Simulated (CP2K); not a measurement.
**PM3 run of CH3I (methyl iodide)**

What is the vertical singlet–triplet gap of CH3I (methyl iodide) at PM3? 

The results are computed with CP2K 2026.2.

**Measured values to compare with.**

NIST CCCBDB quotes, for the gas: dipole moment 1.62 D.

The runs below are set against these values where they give the same quantity.

### Step 1. The molecule

CH3I has 5 atoms, charge 0, and is taken as a singlet. SMILES: `CI`. Geometry: relaxed at PBE0-D4/def2-TZVP.

Bond lengths: C1–I2 2.129 Å, C1–H3 1.086 Å, C1–H4 1.086 Å, C1–H5 1.086 Å. Angles: I2–C1–H3 107.7°, I2–C1–H4 107.7°, I2–C1–H5 107.7°, H3–C1–H4 111.2°, H3–C1–H5 111.2°, H4–C1–H5 111.2°.

### Step 2. A single-point energy at PM3

molecule.xyz reads:

```xyz
5

C     -0.044100    -0.162730     0.153180
I      0.368060     1.358130    -1.278460
H      0.760650    -0.889590     0.103440
H     -0.088230     0.307420     1.130650
H     -0.996380    -0.613220    -0.108810
```

calc.inp reads:

```
&global
  project_name calc
  run_type ENERGY
  print_level MEDIUM
&end
&force_eval
  method QS
  &dft
    charge 0
    multiplicity 1
    # Quickstep
    &qs
      method PM3
      eps_default 1.0E-10
      &se
        &coulomb
          cutoff [angstrom] 50
          rc_range [angstrom] 0
        &end
        &exchange
          cutoff [angstrom] 50
          rc_range [angstrom] 0
        &end
      &end
    &end
    &poisson
      periodic NONE
      poisson_solver ANALYTIC
    &end
    # SCF settings
    &scf
      scf_guess ATOMIC
      eps_scf 1.0E-06
      max_scf 100
      added_mos 8
      &diagonalization
        algorithm STANDARD
      &end
      &mixing
        method DIRECT_P_MIXING
        alpha 0.4
      &end
    &end
    &print
      &moments
        periodic F
        reference COM
        max_moment 1
      &end
      &mo ON
        energies T
        occupation_numbers T
        ndigits 6
        &each
          qs_scf 0
        &end
        add_last NUMERIC
      &end
      &hirshfeld OFF
      &end
    &end
  &end
  &subsys
    # vacuum box
    &cell
      abc [angstrom] 17.8 18.2 18.4
      periodic NONE
    &end
    &topology
      coord_file_name molecule.xyz
      coord_file_format XYZ
      &center_coordinates
      &end
    &end
  &end
&end
```

Launch:

```
$ OMP_NUM_THREADS=1 cp2k.psmp -i calc.inp -o calc.out
```

Standard output:

```text
CP2K| version string:                                       CP2K version 2026.2
[...]
 GLOBAL| Method name                                                        CP2K
[...]
 GLOBAL| Run type                                                         ENERGY
[...]
 *** WARNING in qs_environment.F:2210 :: More added MOs requested than     ***
 *** available. The full set of unoccupied MOs will be used. Use           ***
 *** 'ADDED_MOS -1' to always use all available MOs and to get rid of this ***
[...]
                             - Atoms:                                          5
[...]
                             - Spherical basis functions:                     11
[...]
 Number of electrons:                                                         14
[...]
     1 P_Mix/Diag. 0.40E+00    0.0     0.72098160       -14.4049465432 -1.44E+01
[...]
    18 DIIS/Diag.  0.10E-06    0.0     0.00000036       -16.6675839089 -8.09E-12
  *** SCF run converged in    18 steps ***
  Core-core repulsion energy [eV]:                            416.80454268537306
  Core Hamiltonian energy [eV]:                              -740.19973515782328
  Two-electron integral energy [eV]:                         -260.30566246802647
  Electronic energy [eV]:                                    -870.35256639183660
  Total energy [eV]:                                         -453.54802370646348
  Atomic reference energy [eV]:                               454.06104808676281
  Heat of formation [kcal/mol]:                                11.83062419816187
[...]
 SE_DIPOLE| Moment [Debye]          0.36768842       1.35675776      -1.27717071
 SE_DIPOLE| Derivative [a.u.]       0.00000000       0.00000000       0.00000000
 ENERGY| Total FORCE_EVAL ( QS ) energy [hartree]            -16.667583908900902
[...]
```

Run time: 0.2 s. Hardware: 1 thread of Arm Neoverse V2, shared host.

### Step 3. The triplet at the same level

molecule.xyz is that of step 2.

mol.inp reads:

```
&GLOBAL
   PROJECT mol
   RUN_TYPE ENERGY
   PRINT_LEVEL MEDIUM
&END GLOBAL

&FORCE_EVAL
   METHOD Quickstep
   &DFT
      MULTIPLICITY 3
      UNRESTRICTED_KOHN_SHAM T
      &QS
         METHOD PM3
         EPS_DEFAULT 1.0E-10
         &SE
            &COULOMB
               CUTOFF [angstrom] 50
               RC_RANGE [angstrom] 0
            &END COULOMB
            &EXCHANGE
               CUTOFF [angstrom] 50
               RC_RANGE [angstrom] 0
            &END EXCHANGE
         &END SE
      &END QS
      &POISSON
         PERIODIC NONE
         POISSON_SOLVER ANALYTIC
      &END POISSON
      &SCF
         SCF_GUESS ATOMIC
         EPS_SCF 1.0E-06
         MAX_SCF 100
         ADDED_MOS 8
         &DIAGONALIZATION
            ALGORITHM STANDARD
         &END DIAGONALIZATION
         &MIXING
            METHOD DIRECT_P_MIXING
            ALPHA 0.4
         &END MIXING
      &END SCF
      &PRINT
         &MOMENTS
            PERIODIC F
            REFERENCE COM
            MAX_MOMENT 1
         &END MOMENTS
         &MO ON
            ENERGIES T
            OCCUPATION_NUMBERS T
            NDIGITS 6
            &EACH
               QS_SCF 0
            &END EACH
            ADD_LAST NUMERIC
         &END MO
         &HIRSHFELD OFF
         &END HIRSHFELD
      &END PRINT
   &END DFT
   &SUBSYS
      &CELL
         ABC 17.8 18.2 18.4
         PERIODIC NONE
      &END CELL
      &TOPOLOGY
         COORD_FILE_NAME molecule.xyz
         COORD_FILE_FORMAT XYZ
         &CENTER_COORDINATES
         &END CENTER_COORDINATES
      &END TOPOLOGY
   &END SUBSYS
&END FORCE_EVAL
```

Launch:

```
$ OMP_NUM_THREADS=1 cp2k.psmp -i mol.inp > mol.out 2>&1
```

Standard output:

```text
CP2K| version string:                                       CP2K version 2026.2
[...]
 GLOBAL| Method name                                                        CP2K
[...]
 GLOBAL| Run type                                                         ENERGY
[...]
 *** WARNING in qs_environment.F:2191 :: More ADDED_MOs requested for beta ***
 *** spin than available.                                                  ***
 *** WARNING in qs_environment.F:2210 :: More added MOs requested than     ***
 *** available. The full set of unoccupied MOs will be used. Use           ***
 *** 'ADDED_MOS -1' to always use all available MOs and to get rid of this ***
[...]
                             - Atoms:                                          5
[...]
                             - Spherical basis functions:                     11
[...]
 Number of electrons:                                                          8
[...]
     1 P_Mix/Diag. 0.40E+00    0.0     0.43142586       -14.4049465432 -1.44E+01
[...]
    41 DIIS/Diag.  0.35E-06    0.0     0.00000056       -16.5821337092 -2.47E-12
  *** SCF run converged in    41 steps ***
  Core-core repulsion energy [eV]:                            416.80454268537306
  Core Hamiltonian energy [eV]:                              -727.57912777957824
  Two-electron integral energy [eV]:                         -280.89644085311949
  Electronic energy [eV]:                                    -868.02734820613807
  Total energy [eV]:                                         -451.22280552076489
  Atomic reference energy [eV]:                               454.06104808676281
  Heat of formation [kcal/mol]:                                65.45143363743230
[...]
 SE_DIPOLE| Moment [Debye]         -0.36085231      -1.37580950       1.24611947
 SE_DIPOLE| Derivative [a.u.]       0.00000000       0.00000000       0.00000000
 ENERGY| Total FORCE_EVAL ( QS ) energy [hartree]            -16.582133709162591
[...]
```

It took 0.26 s on 1 thread of Arm Neoverse V2, shared host.

### Step 4. Outcome

At PM3:

```
                                        quantity          value
                           singlet: total energy   -16.66758 Eh
                          singlet: dipole moment         1.90 D
                            singlet: HOMO energy       -9.49 eV
                            singlet: LUMO energy       -0.75 eV
                          singlet: HOMO–LUMO gap        8.74 eV
                      singlet: heat of formation  11.8 kcal/mol
                           triplet: total energy   -16.58213 Eh
                          triplet: dipole moment         1.89 D
     triplet: HOMO energy (highest over α and β)       -7.30 eV
      triplet: LUMO energy (lowest over α and β)       -3.29 eV
                      triplet: heat of formation  65.5 kcal/mol
vertical energy of the triplet above the singlet       2.325 eV
```

**Reading.** At this shape the triplet lies 2.33 eV (224 kJ/mol) above the singlet. The measured dipole moment is 1.62 D (NIST CCCBDB); the computed value is 0.28 D (17 %) too high.
